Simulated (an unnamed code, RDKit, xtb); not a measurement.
# C10H7Cl: ranking a sample of isomers, part 2 of 2

A sample of isomers of C10H7Cl is drawn. Aim: find which of them has the lowest free energy at 298.15 K, then its properties. The sample is small against all isomers, and the most stable one of this formula need not be in it.

xtb, the unnamed code and PySCF; isolated molecules. The steps go on from the part before.

**6. The relaxed candidates**

```csv
label,spin,r2SCAN-D4/def2-SVP (kcal/mol),"PBE-D3(BJ)/def2-SVP, relaxed (kcal/mol)",time
c356a,singlet,0.0,0.0,7.5 s
c319a,singlet,0.1,0.3,8.1 s
c356at,triplet,66.2,58.1,40 s
```

c356a: Some bond lengths: C1–C2 1.388 Å, C2–C3 1.419 Å, C3–C4 1.386 Å, C4–C5 1.425 Å, C5–C6 1.426 Å, C6–C7 1.386 Å, C7–C8 1.420 Å, C8–C9 1.387 Å, C1–C10 1.432 Å, C5–C10 1.446 Å, C9–C10 1.424 Å, C1–Cl11 1.750 Å, C2–H12 1.099 Å, C3–H13 1.100 Å, C4–H14 1.101 Å, C6–H15 1.101 Å. Some angles: C1–C2–C3 119.8°, C2–C1–C10 121.8°, C2–C1–Cl11 118.7°, C10–C1–Cl11 119.5°, C2–C3–C4 120.6°, C3–C4–C5 120.6°, C4–C5–C6 121.8°, C4–C5–C10 119.7°, C6–C5–C10 118.5°, C5–C6–C7 121.1°.

c319a: Some bond lengths: C1–C2 1.422 Å, C2–C3 1.385 Å, C3–C4 1.426 Å, C4–C5 1.425 Å, C5–C6 1.387 Å, C6–C7 1.421 Å, C7–C8 1.387 Å, C4–C9 1.444 Å, C8–C9 1.427 Å, C1–C10 1.387 Å, C9–C10 1.425 Å, C1–Cl11 1.746 Å, C2–H12 1.099 Å, C3–H13 1.101 Å, C5–H14 1.101 Å, C6–H15 1.100 Å. Some angles: C1–C2–C3 119.4°, C2–C1–C10 121.3°, C2–C1–Cl11 118.6°, C10–C1–Cl11 120.0°, C2–C3–C4 121.3°, C3–C4–C5 122.4°, C3–C4–C9 118.6°, C5–C4–C9 119.0°, C4–C5–C6 120.8°, C5–C6–C7 120.2°.

c356at: Some bond lengths: C1–C2 1.451 Å, C2–C3 1.373 Å, C3–C4 1.442 Å, C4–C5 1.424 Å, C5–C6 1.417 Å, C6–C7 1.435 Å, C7–C8 1.380 Å, C8–C9 1.438 Å, C1–C10 1.431 Å, C5–C10 1.453 Å, C9–C10 1.413 Å, C1–Cl11 1.734 Å, C2–H12 1.098 Å, C3–H13 1.100 Å, C4–H14 1.100 Å, C6–H15 1.101 Å. Some angles: C1–C2–C3 119.2°, C2–C1–C10 122.7°, C2–C1–Cl11 117.0°, C10–C1–Cl11 120.3°, C2–C3–C4 120.1°, C3–C4–C5 121.5°, C4–C5–C6 122.1°, C4–C5–C10 119.5°, C6–C5–C10 118.4°, C5–C6–C7 121.7°.

**7. Vibrations and thermal terms**

The lowest few in one piece go on as finalists. In this search the thermal terms come from GFN2-xTB at its own nearest minimum. The first, c356a:

Contents of start.xyz:

```xyz
18
c356a
C     -1.698439     1.243496     0.620949
C     -2.807864     1.326527    -0.209120
C     -3.114519     0.254796    -1.086643
C     -2.315259    -0.876631    -1.123061
C     -1.170947    -0.984664    -0.280112
C     -0.331749    -2.137912    -0.297778
C      0.778044    -2.229272     0.527608
C      1.097890    -1.164505     1.411507
C      0.305871    -0.026980     1.457312
C     -0.840782     0.096292     0.621477
Cl    -1.347906     2.582258     1.691304
H     -3.439760     2.225004    -0.177947
H     -3.996825     0.333961    -1.739143
H     -2.551919    -1.708888    -1.803418
H     -0.586156    -2.959351    -0.985619
H      1.413758    -3.127124     0.500053
H      1.980317    -1.242761     2.064244
H      0.547073     0.800871     2.138734
```

Started as:

```bash
xtb start.xyz --gfn 2 --ohess tight
```

What it wrote:

```text
* xtb version 6.7.1
   ID    Z sym.   atoms
    1    6 C      1-10
    2   17 Cl     11
    3    1 H      12-18

           -------------------------------------------------
          |                Calculation Setup                |
           -------------------------------------------------

          program call               : xtb start.xyz --gfn 2 --ohess tight
          coordinate file            : start.xyz
          omp threads                :                     4

           -------------------------------------------------
          |                 G F N 2 - x T B                 |
           -------------------------------------------------

      * Hamiltonian:
        H0-scaling (s, p, d)           1.850000    2.230000    2.230000
        zeta-weighting                 0.500000
      * Dispersion:
        s8                             2.700000
        a1                             0.520000
        a2                             5.000000
        s9                             5.000000
      * Repulsion:
        kExp                           1.500000    1.000000
        rExp                           1.000000
      * Coulomb:
        alpha                          2.000000
        third order                    shell-resolved
        anisotropic                    true
        a3                             3.000000
        a5                             4.000000
        cn-shift                       1.200000
        cn-exp                         4.000000
        max-rad                        5.000000

          ...................................................
          :                      SETUP                      :
          :.................................................:
          :  # basis functions                  57          :
          :  # atomic orbitals                  56          :
          :  # shells                           30          :
          :  # electrons                        54          :
          :  max. iterations                   250          :
          :  Hamiltonian                  GFN2-xTB          :
          :  restarted?                      false          :
          :  GBSA solvation                  false          :
          :  PC potential                    false          :
          :  electronic temp.          300.0000000     K    :
          :  accuracy                    1.0000000          :
          :  -> integral cutoff          0.2500000E+02      :
          :  -> integral neglect         0.1000000E-07      :
          :  -> SCF convergence          0.1000000E-05 Eh   :
          :  -> wf. convergence          0.1000000E-03 e    :
          :  Broyden damping             0.4000000          :
          :  net charge                          0          :
          :  unpaired electrons                  0          :
          ...................................................

[... 7 lines left out ...]
   *** convergence criteria satisfied after 14 iterations ***
[... 28 lines left out ...]
         :: total energy             -29.521315758943 Eh    ::
[... 39 lines left out ...]
          :   energy convergence         0.1000000E-05 Eh   :
          :   grad. convergence          0.8000000E-03 Eh/α :
[... 26 lines left out ...]
 * total energy  :   -29.5213158 Eh     change       -0.1467534E-08 Eh
[... 16 lines left out ...]
 * total energy  :   -29.5267195 Eh     change       -0.5403737E-02 Eh
[... 16 lines left out ...]
 * total energy  :   -29.5269765 Eh     change       -0.2569556E-03 Eh
[... 18 lines left out ...]
 * total energy  :   -29.5269845 Eh     change       -0.8027347E-05 Eh
[... 16 lines left out ...]
 * total energy  :   -29.5269875 Eh     change       -0.3025193E-05 Eh
[... 16 lines left out ...]
 * total energy  :   -29.5269882 Eh     change       -0.6975207E-06 Eh
[... 4 lines left out ...]
   *** GEOMETRY OPTIMIZATION CONVERGED AFTER 6 ITERATIONS ***
[... 2 lines left out ...]
 total energy gain   :        -0.0056724 Eh       -3.5595 kcal/mol
[... 15 lines left out ...]
 final structure:
[... 38 lines left out ...]
          |                Final Singlepoint                |
[... 18 lines left out ...]
          :  -> SCF convergence          0.1000000E-05 Eh   :
          :  -> wf. convergence          0.1000000E-03 e    :
[... 10 lines left out ...]
   *** convergence criteria satisfied after 3 iterations ***
[... 28 lines left out ...]
         :: total energy             -29.526988205616 Eh    ::
[... 92 lines left out ...]
molecular dipole:
[... 90 lines left out ...]
cs  symmetry found (for desy threshold:  0.10E+00) used in thermo

          ...................................................
          :                      SETUP                      :
          :.................................................:
          :  # frequencies                          48      :
          :  # imaginary freq.                       0      :
          :  linear?                             false      :
          :  only rotor calc.                    false      :
          :  symmetry                               cs      :
          :  rotational number                       1      :
          :  scaling factor                  1.0000000      :
          :  rotor cutoff                   50.0000000 cm⁻¹ :
          :  imag. cutoff                  -20.0000000 cm⁻¹ :
          :.................................................:

    mode    ω/cm⁻¹     T·S(HO)/kcal·mol⁻¹    T·S(FR)/kcal·mol⁻¹   T·S(vib)
   ------------------------------------------------------------------------
       1    104.02    -1.00703 ( 94.93%)    -0.83946 (  5.07%)    -0.99853
       2    158.21    -0.76656 ( 99.01%)    -0.71525 (  0.99%)    -0.76605
       3    203.13    -0.62747 ( 99.63%)    -0.64123 (  0.37%)    -0.62752
       4    216.08    -0.59383 ( 99.71%)    -0.62293 (  0.29%)    -0.59391
   ------------------------------------------------------------------------

   temp. (K)  partition function   enthalpy   heat capacity  entropy
                                   cal/mol     cal/K/mol   cal/K/mol   J/K/mol
 298.15  VIB   41.0                 3516.950     27.985     19.147
         ROT  0.960E+06              888.752      2.981     30.355
         INT  0.394E+08             4405.702     30.966     49.502
         TR   0.201E+28             1481.254      4.968     41.149
         TOT                        5886.9560    35.9342    90.6511   379.2842

       T/K    H(0)-H(T)+PV         H(T)/Eh          T*S/Eh         G(T)/Eh
   ------------------------------------------------------------------------
    298.15    0.938146E-02    0.142852E+00    0.430713E-01    0.997805E-01
   ------------------------------------------------------------------------

         :::::::::::::::::::::::::::::::::::::::::::::::::::::
         ::                  THERMODYNAMIC                  ::
         :::::::::::::::::::::::::::::::::::::::::::::::::::::
         :: total free energy         -29.427207681482 Eh   ::
         ::.................................................::
         :: total energy              -29.526988206405 Eh   ::
         :: zero point energy           0.133470323059 Eh   ::
         :: G(RRHO) w/o ZPVE           -0.033689798137 Eh   ::
         :: G(RRHO) contrib.            0.099780524922 Eh   ::
         :::::::::::::::::::::::::::::::::::::::::::::::::::::

optimized geometry written to: xtbopt.xyz

           -------------------------------------------------
          | TOTAL ENERGY              -29.526988206405 Eh   |
          | TOTAL ENTHALPY            -29.384136421861 Eh   |
          | TOTAL FREE ENERGY         -29.427207681482 Eh   |
          | GRADIENT NORM               0.000086912733 Eh/α |
          | HOMO-LUMO GAP               3.073076048144 eV   |
           -------------------------------------------------

------------------------------------------------------------------------
------------------------------------------------------------------------
 total:
```

**8. Zero-point energy and free-energy terms**

As xtb prints them, at 298.15 K, with its own treatment of low modes:

```
 label            SMILES     spin  lowest mode (cm⁻¹)  zero-point (kcal/mol)  G − E (kcal/mol)
 c356a  Clc1cccc2ccccc12  singlet                 104                   83.8              62.6
 c319a  Clc1ccc2ccccc2c1  singlet                  92                   83.7              62.5
c356at  Clc1cccc2ccccc12  triplet                  78                   81.1              59.5
```

**9. The final energy**

Each finalist gets a single point at PBE0-D4/def2-TZVP.

c356a, PBE0-D4/def2-TZVP:

Contents of input.yaml:

```yaml
crystal:
  periodic: [false, false, false]
  atoms:
    - symbol: C
      position_ang: [-1.698439, 1.243496, 0.620949]
    - symbol: C
      position_ang: [-2.807864, 1.326527, -0.209120]
    - symbol: C
      position_ang: [-3.114519, 0.254796, -1.086643]
    - symbol: C
      position_ang: [-2.315259, -0.876631, -1.123061]
    - symbol: C
      position_ang: [-1.170947, -0.984664, -0.280112]
    - symbol: C
      position_ang: [-0.331749, -2.137912, -0.297778]
    - symbol: C
      position_ang: [0.778044, -2.229272, 0.527608]
    - symbol: C
      position_ang: [1.097890, -1.164505, 1.411507]
    - symbol: C
      position_ang: [0.305871, -0.026980, 1.457312]
    - symbol: C
      position_ang: [-0.840782, 0.096292, 0.621477]
    - symbol: Cl
      position_ang: [-1.347906, 2.582258, 1.691304]
    - symbol: H
      position_ang: [-3.439760, 2.225004, -0.177947]
    - symbol: H
      position_ang: [-3.996825, 0.333961, -1.739143]
    - symbol: H
      position_ang: [-2.551919, -1.708888, -1.803418]
    - symbol: H
      position_ang: [-0.586156, -2.959351, -0.985619]
    - symbol: H
      position_ang: [1.413758, -3.127124, 0.500053]
    - symbol: H
      position_ang: [1.980317, -1.242761, 2.064244]
    - symbol: H
      position_ang: [0.547073, 0.800871, 2.138734]
basis:
  gaussian:
    orbitals: def2-TZVP
hamiltonian:
  xc: {name: PBE0}
  dispersion: d4
```

Started as:

```bash
dft run input.yaml --threads 4 --pin off --max-ram 8700MiB --events-out events.jsonl --progress --plain --runs-dir runs
```

What it wrote:

```text
Warning: RAYON_NUM_THREADS=4 ignored (pool sized by the plan → 4); use --threads N
Functional definition: PBE0
  name "PBE0"
  parameter a = 0.25
  parameter kappa = 0.804
  parameter beta = 0.06672455060314922
  exchange = (1 - a)*pbe_x(kappa = kappa, mu = beta*pi^2/3) + a*exact_x
  correlation = pbe_c(beta = beta)
2376 factors; their error is unknown
mean field evaluation 1: about -22980.4637 eV, gradient 7.3e1 eV
mean field evaluation 2: about -22972.3777 eV, gradient 9.2e1 eV
mean field evaluation 4: about -22993.9942 eV, gradient 9.4e0 eV
mean field evaluation 8: about -22994.2146 eV, gradient 2.7e-1 eV
mean field evaluation 16: about -22994.2437 eV, gradient 1.4e-3 eV
mean field -22994.24373435 eV, -845.0228711793 hartree, gradient 2.3e-5 eV, S^2 0.000000; 0 other end points of the search recorded, 0 dependent functions left out
reference -22994.24377211 eV, -845.0228725668 hartree; 42, 42 occupied and 347, 347 virtual orbitals, 2376 factors
Total energy: -22994.81104555 eV, -845.0437194813 hartree
```

Run time: 8.7 s. Hardware: 4 threads of Intel Xeon Platinum 8488C (Sapphire Rapids), shared host; peak memory 1.4 GiB.

**10. c319a at PBE0-D4/def2-TZVP**

Contents of input.yaml:

```yaml
crystal:
  periodic: [false, false, false]
  atoms:
    - {symbol: C, position_ang: [-2.480722, 1.237497, 1.342816]}
    - {symbol: C, position_ang: [-3.000826, 1.108852, 0.025212]}
    - {symbol: C, position_ang: [-2.386052, 0.246285, -0.867123]}
    - {symbol: C, position_ang: [-1.241022, -0.516650, -0.492089]}
    - {symbol: C, position_ang: [-0.591078, -1.410557, -1.391771]}
    - {symbol: C, position_ang: [0.520940, -2.137055, -0.992450]}
    - {symbol: C, position_ang: [1.029701, -1.998317, 0.327468]}
    - {symbol: C, position_ang: [0.420891, -1.137045, 1.227914]}
    - {symbol: C, position_ang: [-0.724317, -0.375732, 0.848598]}
    - {symbol: C, position_ang: [-1.369462, 0.516387, 1.753231]}
    - {symbol: Cl, position_ang: [-3.271174, 2.330754, 2.451478]}
    - {symbol: H, position_ang: [-3.883172, 1.696532, -0.263817]}
    - {symbol: H, position_ang: [-2.783144, 0.141425, -1.888819]}
    - {symbol: H, position_ang: [-0.989141, -1.514448, -2.413295]}
    - {symbol: H, position_ang: [1.013320, -2.823870, -1.697264]}
    - {symbol: H, position_ang: [1.912568, -2.579294, 0.634432]}
    - {symbol: H, position_ang: [0.813978, -1.028710, 2.250759]}
    - {symbol: H, position_ang: [-0.984116, 0.631133, 2.776519]}
basis:
  gaussian:
    orbitals: def2-TZVP
hamiltonian:
  xc: {name: PBE0}
  dispersion: d4
```

Started as:

```bash
dft run input.yaml --threads 4 --pin off --max-ram 8700MiB --events-out events.jsonl --progress --plain --runs-dir runs
```

What it wrote:

```text
Warning: RAYON_NUM_THREADS=4 ignored (pool sized by the plan → 4); use --threads N
Functional definition: PBE0
  name "PBE0"
  parameter a = 0.25
  parameter kappa = 0.804
  parameter beta = 0.06672455060314922
  exchange = (1 - a)*pbe_x(kappa = kappa, mu = beta*pi^2/3) + a*exact_x
  correlation = pbe_c(beta = beta)
2376 factors; their error is unknown
mean field evaluation 1: about -22980.6798 eV, gradient 7.3e1 eV
mean field evaluation 2: about -22972.7559 eV, gradient 9.1e1 eV
mean field evaluation 4: about -22994.0268 eV, gradient 9.4e0 eV
mean field evaluation 8: about -22994.2389 eV, gradient 2.6e-1 eV
mean field evaluation 16: about -22994.2686 eV, gradient 7.4e-4 eV
mean field -22994.26855147 eV, -845.0237831916 hartree, gradient 2.2e-5 eV, S^2 0.000000; 0 other end points of the search recorded, 0 dependent functions left out
reference -22994.26858990 eV, -845.0237846037 hartree; 42, 42 occupied and 347, 347 virtual orbitals, 2376 factors
Total energy: -22994.82261735 eV, -845.0441447370 hartree
```

Run time: 8.7 s. Hardware: 4 threads of Intel Xeon Platinum 8488C (Sapphire Rapids), shared host; peak memory 1.4 GiB.

**11. Free energies and the winner**

Energies in kcal/mol from c319a; G adds the thermal terms to the PBE0-D4/def2-TZVP energy. The columns left of the relaxed level are at the tight-binding geometries.

```csv
label,SMILES,spin,r2SCAN-D4/def2-SVP,PBE-D3(BJ)/def2-SVP,PBE0-D4/def2-TZVP,G,share at equilibrium
c319a,Clc1ccc2ccccc2c1,singlet,0.0,0.0,0.0,0.0,64.9 %
c356a,Clc1cccc2ccccc12,singlet,-0.1,-0.3,0.3,0.4,35.1 %
c356at,Clc1cccc2ccccc12,triplet,66.1,57.8,60.2,57.2,< 0.1 %
```

Lowest found: c319a, `Clc1ccc2ccccc2c1`, a singlet. Some bond lengths: C1–C2 1.422 Å, C2–C3 1.385 Å, C3–C4 1.426 Å, C4–C5 1.425 Å, C5–C6 1.387 Å, C6–C7 1.421 Å, C7–C8 1.387 Å, C4–C9 1.444 Å, C8–C9 1.427 Å, C1–C10 1.387 Å, C9–C10 1.425 Å, C1–Cl11 1.746 Å, C2–H12 1.099 Å, C3–H13 1.101 Å, C5–H14 1.101 Å, C6–H15 1.100 Å. Some angles: C1–C2–C3 119.4°, C2–C1–C10 121.3°, C2–C1–Cl11 118.6°, C10–C1–Cl11 120.0°, C2–C3–C4 121.3°, C3–C4–C5 122.4°, C3–C4–C9 118.6°, C5–C4–C9 119.0°, C4–C5–C6 120.8°, C5–C6–C7 120.2°.

```xyz
18

C    -2.4807    1.2375    1.3428
C    -3.0008    1.1089    0.0252
C    -2.3861    0.2463   -0.8671
C    -1.2410   -0.5167   -0.4921
C    -0.5911   -1.4106   -1.3918
C     0.5209   -2.1371   -0.9925
C     1.0297   -1.9983    0.3275
C     0.4209   -1.1370    1.2279
C    -0.7243   -0.3757    0.8486
C    -1.3695    0.5164    1.7532
Cl   -3.2712    2.3308    2.4515
H    -3.8832    1.6965   -0.2638
H    -2.7831    0.1414   -1.8888
H    -0.9891   -1.5144   -2.4133
H     1.0133   -2.8239   -1.6973
H     1.9126   -2.5793    0.6344
H     0.8140   -1.0287    2.2508
H    -0.9841    0.6311    2.7765
```

**12. What came out**

This closing draws on all 2 parts.

| quantity | value |
| --- | --- |
| lowest structure found | Clc1ccc2ccccc2c1, singlet |
| next finalist | Clc1cccc2ccccc12, singlet, 0.4 kcal/mol higher in G |
| share at equilibrium, among the finalists | 64.9 % |
| funnel | 2 starts, 2 minima at GFN2-xTB, 4 screening runs, 3 relaxed, 3 ranked |

In words: The search ends on `Clc1ccc2ccccc2c1`. Its margin of 0.4 kcal/mol is inside the likely error of PBE0-D4/def2-TZVP with harmonic terms (about 3 kcal/mol), so the order of the first two is not settled. r2SCAN-D4/def2-SVP and PBE-D3(BJ)/def2-SVP favour the singlet Clc1cccc2ccccc12. Measured heats of formation are 137.4 kJ/mol (298.15 K; CRC Handbook of Chemistry and Physics) for c319a and 119.8 kJ/mol (298.15 K; CRC Handbook of Chemistry and Physics) for c356a: a difference of -17.6 kJ/mol, against +1.4 calculated. The search is not exhaustive (a finite list of starts, one conformer a finalist), so a lower isomer can't be ruled out. Only 2 drawn patterns were tried, so whole families of isomers are missing, and the result ranks this sample alone. The lowest isomer need not be the one that is made and kept in a bottle, which depends on barriers.
